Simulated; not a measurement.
## TiIn under changes of volume

One of the cells (18.978 Å³/atom); the others are scaled copies at fixed shape and fractional positions:

```
CELL_PARAMETERS angstrom
2.98260 0.00000 0.00000
0.00000 2.98260 0.00000
0.00000 0.00000 4.26661
ATOMIC_POSITIONS crystal
In 0.00000 0.00000 0.00000
Ti 0.50000 0.50000 0.50000
```

The cell comes from a database or a generator and needn't be the stable form of this composition.

```yaml
Program: an electronic-structure code
Functional: PBE
Potentials_or_basis: all-electron LAPW, scalar-relativistic
Cutoff: 239 eV (chosen from the basis error)
Basis_error_allowed: 0.0005 eV/atom
k_mesh: 9 × 9 × 6
Occupations: fermi-dirac, width 0.05 eV
Spin: no spin polarisation
```

```tsv
volume (Å³/atom)	energy over the lowest point (meV/atom)	pressure (GPa)
17.839	37.08	9.0
18.219	19.19	6.2
18.598	7.46	3.8
18.978	1.25	1.6
19.357	0.00	-0.4
19.737	3.20	-2.2
20.116	?	?
```

Task: What does the run at 20.116 Å³/atom give?

Result: Energy over the lowest point 10.40 meV/atom; pressure -3.8 GPa.

Worked out: A Birch-Murnaghan fit of order 3 (a polynomial in V^(-2/3)) to the other rows has its minimum at 19.27 Å³/atom with B0 = V·E''(V) = 98 GPa and B' = 4.4 at fixed shape and positions, which overstates the stiffness. It gives 10.40 meV/atom at 20.116 Å³/atom, against the run's 10.40, and -dE/dV = -3.8 GPa, against -3.8.

Energies are extrapolated to zero smearing.

Timing: 7 timed runs behind this (PBE single point; inputs of 2 atoms) needed 15 to 17 s of wall time each (median 17 s), on one thread of Arm Neoverse V1. Launch command: `dft run input.yaml --threads 1 --pin off --max-ram 3072MiB --backend cpu --events-out ev --progress --plain --runs-dir out`. The hosts were shared, and the program was a development build.
